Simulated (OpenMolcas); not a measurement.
# Pr⁴⁺ among point charges: CASSCF and CASPT2 levels and susceptibility

How does a field of 6 point charges split the states of Pr⁴⁺, and what χT follows?

The numbers are computed with OpenMolcas 26.06 (state-averaged CASSCF and CASPT2, spin-orbit coupling by RASSI with atomic mean-field integrals), except any that are marked as measured or tabulated.

## (1) What is computed

```
Species                           : Pr⁴⁺ (praseodymium, Z = 59, 55 electrons)
Basis                             : ANO-RCC-VDZP [7s6p4d2f1g], 68 functions
Scalar Hamiltonian                : DKH2, point nucleus
Inactive shells                   : 1s 2s 2p 3s 3p 3d 4s 4p 4d 5s 5p
Active space                      : 1 electron in 7 orbitals (4f)
Some configurations of this space : 4f
Orbitals                          : optimised for the highest spin of each parity, averaged over all roots
```

The outer shells:

4f
```
4f [↑ ][  ][  ][  ][  ][  ][  ]
```

The ion sits among 6 point charges of -1 e arranged as a trigonal antiprism (D3d), 2.56 Å from the ion, with a polar angle of 53.6° against the regular 54.74°.

Each step is its own input file, run in one work folder so that later steps find the files of earlier ones. Labels, J, g values, rates, χT and fits are worked out afterwards by a script from the matrices that RASSI stores. The input lists half of the charges; inversion (Group=XYZ) makes the rest.

## (2) One- and two-electron integrals

Input file a.inp:

```
&GATEWAY
Coord
1

Pr 0.0 0.0 0.0
Basis=ANO-RCC-VDZP
Group=XYZ
NoMove
AngMom=0.0 0.0 0.0
AMFI
XField
3 Angstrom 0
0.000000 2.061612 1.517681 -1.000000
1.785408 -1.030806 1.517681 -1.000000
1.785408 1.030806 -1.517681 -1.000000
&SEWARD
```

The run is started by

```bash
OMP_NUM_THREADS=1 MOLCAS_MEM=2252 MOLCAS_PROJECT=a pymolcas a.inp > a.log
```

Standard output:

```text
Basis set label: PR.ANO-RCC...7S6P4D2F1G.

      Electronic valence basis set:
      ------------------
      Associated Effective Charge  59.000000 au
      Associated Actual Charge     59.000000 au
      Nuclear Model: Point charge

      Shell  nPrim  nBasis  Cartesian Spherical Contaminant
         s      25       7        X
         p      22       6        X
         d      15       4                 X
         f      11       2                 X
         g       4       1                 X
                  Relativistic Douglas-Kroll-Hess integrals:
                    - DKH order of Hamiltonian: 2
                    - DKH order of Properties : 0
                  Atomic mean-field integrals
```

## (3) CASSCF: doublets of odd parity, 7 roots

Input file a.inp:

```
&RASSCF
FileOrb=start.orb
Symmetry=2
Spin=2
nActEl=1 0 0
Inactive=15 12
Ras2=0 7
CIRoot=7 7 1
SDav=7
CIMx=300
Iter=120 100
PrWF=0.3
OrbListing=Nothing
MaxOrb=0
>>> COPY $Project.JobIph JOB001
```

start.orb holds the contracted functions of the basis, ordered by shell, or the orbitals of the step before.

Standard output, cut to the lines that bear on the results:

```text
[...]
      Number of active orbitals                  7
[...]
      Spin quantum number                      0.5
[...]
      Active orbitals                            0   7
[...]
      Number of CSFs                             7
      Number of root(s) required                 7
[...]
      Convergence after 10 iterations
[...]
      Natural orbitals and occupation numbers for root  1
      sym 2:   1.000000  -0.000000   0.000000   0.000000   0.000000   0.000000   0.000000
      Natural orbitals and occupation numbers for root  2
      sym 2:  -0.000000  -0.000000  -0.000000  -0.000000  -0.000000  -0.000000   1.000000
      Natural orbitals and occupation numbers for root  3
      sym 2:   0.000000  -0.000000   0.000000  -0.000000   1.000000  -0.000000  -0.000000
::    RASSCF root number  1 Total energy:  -9232.06550474
::    RASSCF root number  2 Total energy:  -9232.06500884
::    RASSCF root number  3 Total energy:  -9232.06462318
::    RASSCF root number  4 Total energy:  -9232.06462317
::    RASSCF root number  5 Total energy:  -9232.06405323
::    RASSCF root number  6 Total energy:  -9232.06396041
::    RASSCF root number  7 Total energy:  -9232.06396040
```

## (4) State interaction with spin-orbit coupling

Input file a.inp:

```
&RASSI
NrOfJobIphs=1 7
1 2 3 4 5 6 7
IphNames
JOB001
EJob
SpinOrbit
DIPRint=1.0
SOCoupling=1000.0
Subsets=2
Property=9
'ANGMOM' 1 'ANGMOM' 2 'ANGMOM' 3 'MLTPL  1' 1 'MLTPL  1' 2 'MLTPL  1' 3
'AMFI' 1 'AMFI' 2 'AMFI' 3
SOProperty=3
'ANGMOM' 1 'ANGMOM' 2 'ANGMOM' 3
```

Standard output, cut to the lines that bear on the results:

```text
SPIN-FREE ENERGIES:
  (Shifted by EMIN (a.u.) =      -9232.0655047413)
 SF State       Relative EMIN(au)   Rel lowest level(eV)    D:o, cm**(-1)      L_eff
     1             0.0000000000        0.0000000000              0.0000         3.0
     2             0.0004959015        0.0134941683            108.8378         3.0
     3             0.0008815658        0.0239886266            193.4813         3.0
     4             0.0008815671        0.0239886633            193.4816         3.0
     5             0.0014515093        0.0394975802            318.5695         3.0
     6             0.0015443363        0.0420235323            338.9426         3.0
     7             0.0015443377        0.0420235699            338.9429         3.0
     Dipole printing threshold changed to   1.00000000E+00
Eigenvalues of complex Hamiltonian:
   -----------------------------------
  (Shifted by EMIN (a.u.) =      -9232.0655047413)
 SO State       Relative EMIN(au)   Rel lowest level(eV)    D:o, cm**(-1)     J-value
     1            -0.0077929242        0.0000000000              0.0000         1.7
     2            -0.0077929242        0.0000000000              0.0000         1.7
     3            -0.0069709445        0.0223672077            180.4037         2.1
     4            -0.0069709445        0.0223672077            180.4037         2.1
     5            -0.0069090374        0.0240517867            193.9907         2.1
     6            -0.0069090374        0.0240517867            193.9907         2.1
     7             0.0064291306        0.3870018263           3121.3802         2.2
     8             0.0064291306        0.3870018263           3121.3802         2.2
     9             0.0071019868        0.4053111776           3269.0551         2.7
    10             0.0071019868        0.4053111776           3269.0551         2.7
    11             0.0072874444        0.4103577372           3309.7584         3.2
[...]
```

These steps took 2.2 s in all on 1 thread, shared host.

States without spin-orbit coupling:

| state | degeneracy | E (cm-1) | free-ion L (%) |
| --- | --- | --- | --- |
| 2A2 | 1 | 0 | F (100) |
| 2A1 | 1 | 109 | F (100) |
| 2E | 2 | 193 | F (100) |
| 2A2 | 1 | 319 | F (100) |
| 2E | 2 | 339 | F (100) |

With spin-orbit coupling:

```csv
E (cm-1),Degeneracy,Label,2S+1,J,abs mJ (%),g
0.0,2,E1/2,2,2.50,5/2 (69),0.77 0.77 2.64
180.4,2,E1/2,2,2.50,1/2 (69),0.74 1.80 1.80
194.0,2,E3/2,2,2.50,3/2 (100),0.00 0.00 2.59
3121,2,E1/2,2,3.50,7/2 (67),2.16 2.16 5.52
3269,2,E1/2,2,3.50,5/2 (38),0.30 0.30 0.42
3310,2,E3/2,2,3.50,3/2 (100),0.00 0.00 3.41
3390,2,E1/2,2,3.50,5/2 (60),2.56 2.70 2.70
```

Principal g values are given for doublets only; a zero marks a field direction without first-order Zeeman splitting.

Powder χT (cm³ K/mol): 0.26 at 2 K, 0.27 at 5 K, 0.30 at 10 K, 0.34 at 20 K, 0.46 at 50 K, 0.62 at 100 K, 0.71 at 150 K, 0.75 at 200 K, 0.77 at 250 K, 0.78 at 300 K.

## (5) CASPT2: IPEA 0.25, imaginary shift 0.1 (closed shells correlated: 5s 5p)

Input file a.inp:

```
>>> COPY JOB001 $Project.JobIph
&CASPT2
Multistate=7 1 2 3 4 5 6 7
NoMult
Frozen=14 9
IPEA=0.25
Imaginary=0.1
MaxIter=60
WThr=0.0 0.3 0.05
PrWF=0.5
NoMix
```

Standard output:

```text
Orbital specifications:
      -----------------------

      Symmetry species                           1   2
                                                ag  au
      Frozen orbitals                           14   9
      Inactive orbitals                          1   3
      Active orbitals                            0   7
      Secondary orbitals                        21  13
      Deleted orbitals                           0   0
      Number of basis functions                 36  32
Type of calculation                        SS-CASPT2
      Fock operator                              state-specific
      IPEA shift                                 0.25
      Real shift                                 0.00
      Imaginary shift                            0.10
      The input orbitals will be transformed to quasi-canonical
Reference energy:       -9232.0655047413
      E2 (Non-variational):      -0.1643340938
      Shift correction:          -0.0001420378
      E2 (Variational):          -0.1644761316
      Total energy:           -9232.2299808729
      Residual norm:              0.0000002375
      Reference weight:           0.95521
      Contributions to the CASPT2 correlation energy
      Active & Virtual Only:          0.0000000000
      One Inactive Excited:          -0.0207333735
      Two Inactive Excited:          -0.1436007203
Reference energy:       -9232.0650088398
      E2 (Non-variational):      -0.1641517906
      Shift correction:          -0.0001414469
      E2 (Variational):          -0.1642932375
      Total energy:           -9232.2293020773
      Residual norm:              0.0000002375
      Reference weight:           0.95532
      Contributions to the CASPT2 correlation energy
      Active & Virtual Only:          0.0000000000
      One Inactive Excited:          -0.0205834376
      Two Inactive Excited:          -0.1435683531
::    CASPT2 Root  1     Total energy:  -9232.22998087
::    CASPT2 Root  2     Total energy:  -9232.22930208
::    CASPT2 Root  3     Total energy:  -9232.22948865
::    CASPT2 Root  4     Total energy:  -9232.22955105
::    CASPT2 Root  5     Total energy:  -9232.22845647
::    CASPT2 Root  6     Total energy:  -9232.22878172
::    CASPT2 Root  7     Total energy:  -9232.22874772
```

This run took 1.5 s in all on 1 thread, shared host.

SS-CASPT2: lowest energy less the reference's lowest, -0.1645 hartree; reference weights 0.955.

Spin-free states, with their symmetry labels:

| state | degeneracy | E (cm-1) | free-ion L (%) |
| --- | --- | --- | --- |
| 2A2 | 1 | 0 | F (100) |
| 2E | 2 | 101 | F (100) |
| 2A1 | 1 | 149 | F (100) |
| 2E | 2 | 267 | F (100) |
| 2A2 | 1 | 335 | F (100) |

With spin-orbit coupling:

```csv
E (cm-1),Degeneracy,Label,2S+1,J,abs mJ (%),g
0,2,E1/2,2,2.50,5/2 (53),1.17 1.17 1.86
130,2,E3/2,2,2.50,3/2 (100),0.00 0.00 2.59
180,2,E1/2,2,2.50,1/2 (53),1.40 1.40 1.56
3130,2,E1/2,2,3.50,1/2 (45),3.33 3.33 3.47
3240,2,E3/2,2,3.50,3/2 (100),0.00 0.00 3.40
3260,2,E1/2,2,3.50,5/2 (50),0.50 2.32 2.32
3370,2,E1/2,2,3.50,1/2 (46),0.54 3.57 3.57
```

Powder χT (cm³ K/mol): 0.21 at 2 K, 0.22 at 5 K, 0.25 at 10 K, 0.30 at 20 K, 0.47 at 50 K, 0.65 at 100 K, 0.73 at 150 K, 0.76 at 200 K, 0.78 at 250 K, 0.79 at 300 K.

## (6) The methods side by side

A. CASSCF
B. SS-CASPT2, IPEA 0.25, imaginary shift 0.1 (closed shells correlated: 5s 5p)

| method | ground state | first state of that spin (cm-1) | first gap with spin-orbit (cm-1) | χT at 300 K |
| --- | --- | --- | --- | --- |
| A | 2A2 | 2A1 108.8 | 180.4 | 0.78 |
| B | 2A2 | 2E 101.2 | 130.7 | 0.79 |

## (7) What came out

| quantity | value |
| --- | --- |
| method | SS-CASPT2, IPEA 0.25, imaginary shift 0.1 (closed shells correlated: 5s 5p) |
| spin-free ground state | 2A2, 1-fold in its orbital part |
| first state of the same spin within the active space | 2E at 101 cm⁻¹ |
| lowest level | 2-fold E1/2, g = 1.17, 1.17, 1.86 |
| next level | 130.7 cm⁻¹ |
| χT at 300 K | 0.79 cm³ K/mol |
| effective moment at 300 K | 2.51 μB |

Cost by method:

| method | time of its own steps | time with the reference |
| --- | --- | --- |
| A. CASSCF | 2.2 s | 2.2 s |
| B. SS-CASPT2, IPEA 0.25, imaginary shift 0.1, +5s 5p | 1.5 s | 3.8 s |

Times are of one thread on a shared host.

What this shows: The spin-free ground state (2A2) comes to 100 % from free-ion F terms and keeps the highest spin of the shell. CASPT2 does not keep the components of a term degenerate, and the means are used. Point charges carry no covalency, so the field is a model and not that of real ligands.
